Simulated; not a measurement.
**AgBr: response to strain**

AgBr is deformed so: equal xy, yz and zx engineering shear strains of -1 %. What stress and forces result, by LAPW, PAW and all-electron datasets made for the crystal?

Program: an electronic-structure code. Level of theory: DFT PBE, scalar-relativistic. These are calculated values, not measurements.

## 1. Starting point

It takes space group Fm-3m (No. 225, cubic). Conventional cell: a = 5.772 Å, b = 5.772 Å, c = 5.772 Å, α = 90.00°, β = 90.00°, γ = 90.00°. Ag (site symmetry m-3m) is surrounded by 6 Br at 2.89 Å. Around Br (site symmetry m-3m) lie 6 Ag at 2.89 Å.

Coordinates:

```
CELL_PARAMETERS angstrom
0.00000 2.88605 2.88605
2.88605 0.00000 2.88605
2.88605 2.88605 0.00000
ATOMIC_POSITIONS crystal
Ag 0.50000 0.50000 0.50000
Br 0.00000 0.00000 0.00000
```

Atoms are numbered in the order of the input: Ag1, Br2.

## 2. The deformed structure

Space group Fm-3m before, R-3m after.

## 3. Full-potential LAPW

Contents of input.yaml:

```yaml
crystal:
  lattice:
    - [-0.0288605, 2.87161975, 2.87161975]
    - [2.87161975, -0.0288605, 2.87161975]
    - [2.87161975, 2.87161975, -0.0288605]
  atoms:
    - { symbol: Ag, position: [0.5, 0.5, 0.5] }
    - { symbol: Br, position: [0.0, 0.0, 0.0] }
kpoints:
  mp_grid: { grid: [7, 7, 7] }
  band_path:
    path:
      - [0.0, 0.0, 0.0]
      - [0.5, 0.5, 0.5]
      - [0.2525443832, 0.5, 0.7474556168]
      - [-0.2525443832, 0.2525443832, 0.5]
      - [0.0, 0.0, 0.5]
      - [0.0, 0.0, 0.0]
      - [-0.3762721916, 0.0, 0.3762721916]
      - [0.0, 0.3762721916, 0.6237278084]
      - [0.0, 0.5, 0.5]
    npoints: 5
scf:
  occupations: { method: fermi_dirac, width: 0.03 }
hamiltonian:
  xc: pbe
  pseudopotentials: { kind: all_electron, lapw: { basis_error: 0.0005 } }
output:
  forces: true
  stress: true
  eigenvalues: true
```

On the command line:

```
dft run input.yaml --threads 1 --pin off --max-ram 3072MiB --backend cpu --events-out ev --progress --plain --runs-dir out
```

Output:

```text
LAPW: plane waves up to 7.752 Å⁻¹, error target 5.0e-4 eV per atom; small_component_spin mean_spin; Br in spheres of 1.364 Å, 25 of its electrons in bands, Dirac shells []; Ag in spheres of 1.522 Å, 19 of its electrons in bands, Dirac shells []
Engine: dft
Pseudopotentials: kind: all_electron
Pseudopotential: Ag, LAPW, valence charge 19, Koelling and Harmon's equation, gaussian nucleus
Pseudopotential: Br, LAPW, valence charge 25, Koelling and Harmon's equation, gaussian nucleus
Functional definition: PBE
  parameter kappa = 0.804
  parameter beta = 0.06672455060314922
  exchange = pbe_x(kappa = kappa, mu = beta*pi^2/3)
  correlation = pbe_c(beta = beta)
Crystal: 2 atoms, lattice volume = 48.074 Å³
Basis set: ecut = 228.93826095050338 eV, 351 PW (Γ), exchange–correlation at level 2
Bands: 27, of which v1, the nominal top of the filled ones, is band 22 counted from 1 (21 counted from 0)
Symmetry: 12 space group operations
Space group: R-3m (ITA 166), of the structure as read, at distance tolerance 3.6e-5 Å
k-points: 44 of 343
Non-local potential: Ag, projectors of the file, none
Non-local potential: Br, projectors of the file, none
Initial density: superposition of atomic densities (chi_scale 0.1, normalization cell, long waves kept (reshape's long-wave potential 0.00 eV rms))
Initial wavefunctions: plane waves of lowest kinetic energy (no species holds an atomic orbital)
Functional: x = pbe(κ = 0.804, μ = 0.2195149727645171), c = pbe(β = 0.06672455060314922)
iter 1 solved again at ethr=5.29e-4 eV; its pass at ethr=1.00e-1 eV (dr2=2.33e-1 eV) is discarded
SCF iter   1: F=—  HF=-215582.196060 eV  |F-HF|=—  |Δ(HF+E_count)|=         —  Δρ=1.51e-2  dr2=2.33e-1  ethr=5.29e-4  ⟨swp⟩=2.5  Hψ=7583  notcnv=0
preconditioner: auto → none  [insulator: Δε(μ)=0.650 eV  Ē_g=11.249 eV  σ=0.030 eV  W_gap=1.00  n_scr=14 (ndim 8)  ℏωp=22.7 eV  f_vac=0.091  D(μ)=0.00/eV (n_scr^D=0)  ε∞_Penn≈5.1]
iter 2 solved again at ethr=4.59e-6 eV; its pass at ethr=5.29e-4 eV (dr2=2.02e-3 eV) is discarded
SCF iter   2: F=—  HF=-215582.100303 eV  |F-HF|=—  |Δ(HF+E_count)|=   9.58e-2  Δρ=2.70e-3  dr2=2.02e-3  ethr=4.59e-6  ⟨swp⟩=2.0  Hψ=6134  notcnv=0
SCF iter   3: F=—  HF=-215582.078658 eV  |F-HF|=—  |Δ(HF+E_count)|=   2.16e-2  Δρ=2.44e-3  dr2=4.39e-3  ethr=4.59e-6  ⟨swp⟩=3.0  Hψ=3971  notcnv=0
SCF iter   4: F=—  HF=-215582.078428 eV  |F-HF|=—  |Δ(HF+E_count)|=   2.30e-4  Δρ=8.62e-4  dr2=4.95e-4  ethr=4.59e-6  ⟨swp⟩=2.0  Hψ=3444  notcnv=0
SCF iter   5: F=—  HF=-215582.078589 eV  |F-HF|=—  |Δ(HF+E_count)|=   1.61e-4  Δρ=1.58e-4  dr2=9.43e-6  ethr=1.13e-6  ⟨swp⟩=2.0  Hψ=3459  notcnv=0
SCF iter   6: F=—  HF=-215582.078601 eV  |F-HF|=—  |Δ(HF+E_count)|=   1.20e-5  Δρ=4.11e-5  dr2=8.27e-7  ethr=2.14e-8  ⟨swp⟩=3.0  Hψ=3529  notcnv=0
SCF iter   7: F=-215582.078603 eV  HF=-215582.078603 eV  |F-HF|=2.33e-8  |Δ(HF+E_count)|=   1.46e-6  Δρ=4.05e-6  dr2=8.51e-9  ethr=1.88e-9  ⟨swp⟩=3.0  Hψ=3632  notcnv=0
SCF 1 converged in 7 iterations: F = -215582.078603 eV  dr2 = 8.51e-9
NSCF: frozen V_eff on 41 k-points
SCF converged after 7 iterations
Free energy (F): -215582.078603 eV
Harris-Foulkes:  -215582.078603 eV  (|F-HF|=2.33e-8)
Internal energy: -215582.078603 eV  (E = F + TS)
E sigma→0 (E₀):  -215582.078603 eV
Entropy (-TS):   -0.000000 eV (-0.000 meV/atom)
Fermi energy:    10.116540 eV
--- Per-component energies (eV) ---
  E_band       = -2216.791261
  E_kinetic    = 223955.903509
  E_xc         = -6578.629484
  E_electrostatic = -432959.352628  (all electrons and nuclei)
  E_smearing   = -0.000000  (= −TS)
  E_closure    = 0.000000  (closes the sum)
  E_atoms      = -215577.112466  (free atoms, spherical and without spin; not in F)
  Σ components = -215582.078603   (vs F -215582.078603, Δ=0.00e0)
  Basis errors (estimates in eV, not in F): energy 2.0e-4 per atom: plane waves 1.8e-4 (9.4e-5 summed), levels above the bands 7.1e-154, relativity 4.2e-8, radial functions 2.0e-5, core shells 1.1e-7; eigenvalues (radial functions only) 3.4e-6; not estimated: angular momenta, meshes, grids; target (lapw.basis_error) 5.0e-4; muffin-tin radii Br 1.364 Å, Ag 1.522 Å
--- Forces (eV/Å), atoms counted from 1 ---
  atom   1  Ag     0.00000000     0.00000000    -0.00000000
  atom   2  Br     0.00000000    -0.00000000     0.00000000
  max |Σ_I F_I| component: 2.63e-31 eV/Å
--- Stress (GPa, compression-positive) ---
        1.518831       0.067751       0.067751
        0.067751       1.518831       0.067751
        0.067751       0.067751       1.518831
  P = ⅓ Tr σ = 1.5188 GPa (15.188 kbar)
--- Band table (eV; the first three rows and the last of 44) ---
  k-point 0: bands = ["-222.0959", "-157.5128", "-157.5128", "-157.5086", "-80.2830", "-50.8066", "-50.8066", "-50.8036", "-50.8036", "-50.8022", "-43.8124", "-43.8111", "-43.8111", "-5.2155", "7.0242", "7.0242", "7.0375", "7.0375", "7.0468", "7.8625", "7.8625", "7.9370", "10.4381", "19.6296", "19.6296", "19.8166", "20.9262"]
  k-point 1: bands = ["-222.0959", "-157.5128", "-157.5128", "-157.5086", "-80.2830", "-50.8066", "-50.8066", "-50.8036", "-50.8036", "-50.8022", "-43.8125", "-43.8113", "-43.8111", "-5.1413", "6.5586", "6.5615", "6.5899", "7.0834", "7.0952", "7.5052", "8.4237", "8.4592", "11.4640", "18.0963", "19.1044", "19.2325", "20.6435"]
  k-point 2: bands = ["-222.0959", "-157.5128", "-157.5128", "-157.5086", "-80.2830", "-50.8066", "-50.8066", "-50.8036", "-50.8036", "-50.8022", "-43.8127", "-43.8118", "-43.8112", "-4.9660", "5.4420", "6.0153", "6.0568", "7.2031", "7.2167", "7.5263", "9.1897", "9.1972", "12.9420", "16.6234", "17.6257", "17.7334", "20.9568"]
  k-point 43: bands = ["-222.0959", "-157.5128", "-157.5128", "-157.5086", "-80.2829", "-50.8066", "-50.8066", "-50.8036", "-50.8036", "-50.8022", "-43.8139", "-43.8115", "-43.8114", "-4.7633", "4.8345", "5.7036", "5.7278", "7.3128", "7.3297", "7.6598", "9.0492", "9.5854", "14.2209", "14.9155", "16.9159", "17.5650", "22.0994"]
```

Wall time 15 s (1 thread of Intel Xeon Platinum 8375C at 2.90GHz (Ice Lake), shared host); peak memory 0.38 GiB.


## 4. PAW on the default files

Contents of input.yaml:

```yaml
crystal:
  lattice:
    - [-0.0288605, 2.87161975, 2.87161975]
    - [2.87161975, -0.0288605, 2.87161975]
    - [2.87161975, 2.87161975, -0.0288605]
  atoms:
    - { symbol: Ag, position: [0.5, 0.5, 0.5] }
    - { symbol: Br, position: [0.0, 0.0, 0.0] }
kpoints:
  mp_grid: { grid: [7, 7, 7] }
scf:
  occupations: { method: fermi_dirac, width: 0.03 }
hamiltonian:
  xc: pbe
  pseudopotentials: { kind: paw }
output:
  forces: true
  stress: true
  eigenvalues: true
  efg: { contact_densities: true }
  write_density: true
  write_potential: true
  elf: true
  volumetric_format: npy
```

On the command line:

```
dft run input.yaml --threads 1 --pin off --max-ram 3072MiB --backend cpu --events-out ev --progress --plain --runs-dir out
```

Output:

```text
Ag: output.efg is read without spin–orbit coupling, which moves field gradients at and beside such atoms by some per cent and up to a factor of two; PAW files take it under magnetization.noncollinear and magnetization.spin_orbit
[... 1 set-up line as earlier in the session ...]
Pseudopotentials: kind: paw
Pseudopotential: Ag, paw, valence charge 19, recommended cutoff 420 eV (normal)
Pseudopotential: Br, paw, valence charge 7, recommended cutoff 420 eV (normal)
[... 5 set-up lines as earlier in the session ...]
Crystal: 2 atoms, lattice volume = 48.074 Å³
Basis set: ecut = 420 eV, 941 PW (Γ), exchange–correlation on 60×60×60 points (8 copies of the dense FFT grid, shifted against one another)
Bands: 17, of which v1, the nominal top of the filled ones, is band 13 counted from 1 (12 counted from 0)
[... 2 set-up lines as earlier in the session ...]
k-points: 44 of 343
Non-local potential: Ag, projectors of the file, l = 0: 3, l = 1: 2, l = 2: 2, l = 3: 1
Non-local potential: Br, projectors of the file, l = 0: 2, l = 1: 2, l = 2: 2
PAW form: soft (Blöchl's): semilocal exchange-correlation on the pseudo side does not see the compensation charge
PAW one-centre angular grid: Ag, 590 points (default); XC on 64 Gauss nodes
PAW one-centre angular grid: Br, 110 points (default); XC on 64 Gauss nodes
Initial density: superposition of atomic densities (neutral atoms: chi_scale 0, normalization atom), corrected by the library's trained network
Initial wavefunctions: pseudopotential atomic-orbital guess
[... 1 set-up line as earlier in the session ...]
SCF iter   1: F=—  HF=-10374.355940 eV  |F-HF|=—  |Δ(HF+E_count)|=         —  Δρ=3.45e-4  dr2=3.60e-5  ethr=1.77e-3  ⟨swp⟩=5.0  Hψ=3717  notcnv=0
preconditioner: auto → none  [insulator: Δε(μ)=0.738 eV  Ē_g=10.529 eV  σ=0.030 eV  W_gap=1.00  n_scr=14 (ndim 8)  ℏωp=22.7 eV  f_vac=0.025  D(μ)=0.00/eV (n_scr^D=0)  ε∞_Penn≈5.7]
SCF iter   2: F=—  HF=-10374.357689 eV  |F-HF|=—  |Δ(HF+E_count)|=   1.75e-3  Δρ=2.44e-4  dr2=1.52e-5  ethr=1.38e-7  ⟨swp⟩=4.5  Hψ=2361  notcnv=0
SCF iter   3: F=—  HF=-10374.357711 eV  |F-HF|=—  |Δ(HF+E_count)|=   2.21e-5  Δρ=1.25e-4  dr2=5.64e-6  ethr=5.83e-8  ⟨swp⟩=2.0  Hψ=1316  notcnv=0
SCF iter   4: F=—  HF=-10374.357714 eV  |F-HF|=—  |Δ(HF+E_count)|=   3.25e-6  Δρ=3.65e-5  dr2=2.32e-7  ethr=2.17e-8  ⟨swp⟩=2.0  Hψ=1097  notcnv=0
iter 5 did not close the SCF: its close was put off for the readings that it lacked (scf_convergence_deferred on its scf_iter line)
SCF iter   5: F=-10374.357715 eV  HF=-10374.357715 eV  |F-HF|=7.68e-9  |Δ(HF+E_count)|=   1.26e-6  Δρ=9.79e-6  dr2=3.86e-8  ethr=8.94e-10  ⟨swp⟩=2.0  Hψ=1248  notcnv=0
SCF iter   6: F=-10374.357715 eV  HF=-10374.357715 eV  |F-HF|=1.19e-9  |Δ(HF+E_count)|=   8.36e-9  Δρ=2.56e-6  dr2=2.62e-9  ethr=1.48e-10  ⟨swp⟩=6.4  Hψ=4535  notcnv=0
SCF 1 converged in 6 iterations: F = -10374.357715 eV  dr2 = 2.62e-9
SCF converged after 6 iterations
Free energy (F): -10374.357715 eV
Harris-Foulkes:  -10374.357715 eV  (|F-HF|=1.19e-9)
Internal energy: -10374.357715 eV  (E = F + TS)
E sigma→0 (E₀):  -10374.357715 eV
Entropy (-TS):   -0.000000 eV (-0.000 meV/atom)
Fermi energy:    8.285806 eV
--- Per-component energies (eV) ---
  E_band       = -367.053133
  E_kinetic    = 661.401661
  E_local      = -3349.305574  (includes V_loc(G=0)·N_el)
  E_nonlocal   = 153.900829
  E_hartree    = 1465.521187
  E_xc         = -447.376639
  E_vxc        = -335.828921  (∫ρ·V_xc dr)
  E_paw        = -6152.097753  (= ΣΔE_a)
  E_vpaw       = -428.267329  (= ΣTr[D̂ρ^β])
  E_aug_tail   = 0.000313  (compensation charges beyond the density's cutoff)
  E_ewald      = -2706.401739
  E_smearing   = -0.000000  (= −TS)
  E_closure    = -0.000000  (closes the sum)
  Σ components = -10374.357715   (vs F -10374.357715, Δ=0.00e0)
--- Forces (eV/Å), atoms counted from 1 ---
  atom   1  Ag    -0.00000000    -0.00000000    -0.00000000
  atom   2  Br     0.00000000     0.00000000    -0.00000000
  max |Σ_I F_I| component: 8.32e-29 eV/Å
--- Stress (GPa, compression-positive) ---
        1.519278       0.067685       0.067685
        0.067685       1.519278       0.067685
        0.067685       0.067685       1.519278
  P = ⅓ Tr σ = 1.5193 GPa (15.193 kbar)
--- PAW observables at the nuclei: V_zz in 10²¹ V/m², potentials from the cell's mean, atoms counted from 1 ---
  atom   1  Ag V_zz =    +0.208287   η = 0.0000   by run symmetry: allowed
            electrostatic potential = -7476.010217 V   contact ρ = 948351.644272 e/Å³
  atom   2  Br V_zz =    -0.988345   η = 0.0000   by run symmetry: allowed
            electrostatic potential = -4909.759748 V   contact ρ = 293247.351590 e/Å³
--- Band table (eV; the first three rows and the last of 44) ---
  k-point 0: bands = ["-82.1085", "-45.6400", "-45.6387", "-45.6387", "-7.0450", "5.1935", "5.1935", "5.2067", "5.2067", "5.2162", "6.0323", "6.0323", "6.1068", "8.6068", "17.7978", "17.7978", "17.9847"]
  k-point 1: bands = ["-82.1085", "-45.6401", "-45.6389", "-45.6387", "-6.9707", "4.7277", "4.7307", "4.7590", "5.2528", "5.2646", "5.6747", "6.5934", "6.6289", "9.6331", "16.2642", "17.2716", "17.3996"]
  k-point 2: bands = ["-82.1085", "-45.6404", "-45.6394", "-45.6388", "-6.7951", "3.6107", "4.1842", "4.2258", "5.3726", "5.3861", "5.6958", "7.3594", "7.3669", "11.1108", "14.7915", "15.7927", "15.9004"]
  k-point 43: bands = ["-82.1085", "-45.6416", "-45.6391", "-45.6390", "-6.5923", "3.0027", "3.8725", "3.8966", "5.4823", "5.4993", "5.8292", "7.2187", "7.7551", "12.3891", "13.0833", "15.0829", "15.7333"]
```

It took 3.4 s on 1 thread of Intel Xeon Platinum 8375C at 2.90GHz (Ice Lake), shared host; peak memory 0.42 GiB.

Read from it: pressure 1.52 GPa; gap on the k mesh 0.74 eV (an odd mesh misses the zone boundary); Vzz Ag1 0.21 (η = 0.00), Br2 -0.99 (η = 0.00) (10²¹ V/m²).

The fields are shown in the conventional cell of this run's space group, carried over from its grid by interpolation.

Density in a lattice plane of the grid's cell (edges 4.10 and 9.90 Å, at 0.000 of the third edge), which holds Ag and Br.

Values in e/Å³, 12 rows by 6 columns:
```
 0.92  0.49  0.13  0.10  0.13  0.49
 0.07  0.07  0.13  0.25  0.13  0.07
 0.02  0.04  0.12  0.22  0.12  0.04
 0.05  0.07  0.18  0.33  0.18  0.07
 1.94  0.47  0.13  0.14  0.13  0.47
19.72  4.14  0.13  0.05  0.13  4.14
 1.94  0.47  0.13  0.14  0.13  0.47
 0.05  0.07  0.18  0.33  0.18  0.07
 0.02  0.04  0.12  0.22  0.12  0.04
 0.07  0.07  0.13  0.25  0.13  0.07
 0.92  0.49  0.13  0.10  0.13  0.49
 0.07  1.09  0.19  0.05  0.19  1.09
```
Columns run along the first of these edges and rows up along the second, over one cell in 6 and 12 even steps from the bottom left corner. Atoms in the plane (fractional): Ag at (1.00, 0.50), Br at (0.00, 0.00).

ELF in the same plane.

Values, 12 rows by 6 columns:
```
0.86 0.80 0.16 0.09 0.16 0.80
0.23 0.09 0.10 0.16 0.10 0.09
0.01 0.04 0.14 0.19 0.14 0.04
0.06 0.08 0.53 0.73 0.53 0.08
0.41 0.22 0.16 0.45 0.16 0.22
0.87 0.51 0.11 0.04 0.11 0.51
0.41 0.22 0.16 0.45 0.16 0.22
0.06 0.08 0.53 0.73 0.53 0.08
0.01 0.04 0.14 0.19 0.14 0.04
0.23 0.09 0.10 0.16 0.10 0.09
0.86 0.80 0.16 0.09 0.16 0.80
0.01 0.75 0.53 0.04 0.53 0.75
```
Columns run along the first of these edges and rows up along the second, over one cell in 6 and 12 even steps from the bottom left corner. Atoms in the plane (fractional): Ag at (1.00, 0.50), Br at (0.00, 0.00).

Both are smooth fields of the valence electrons: close to the nuclei they are not physical.

Maxima of ELF outside the ion cores: 0.88 in the shell around Br, 0.8 Å from Br.

(Continued in part 2 of 2.)
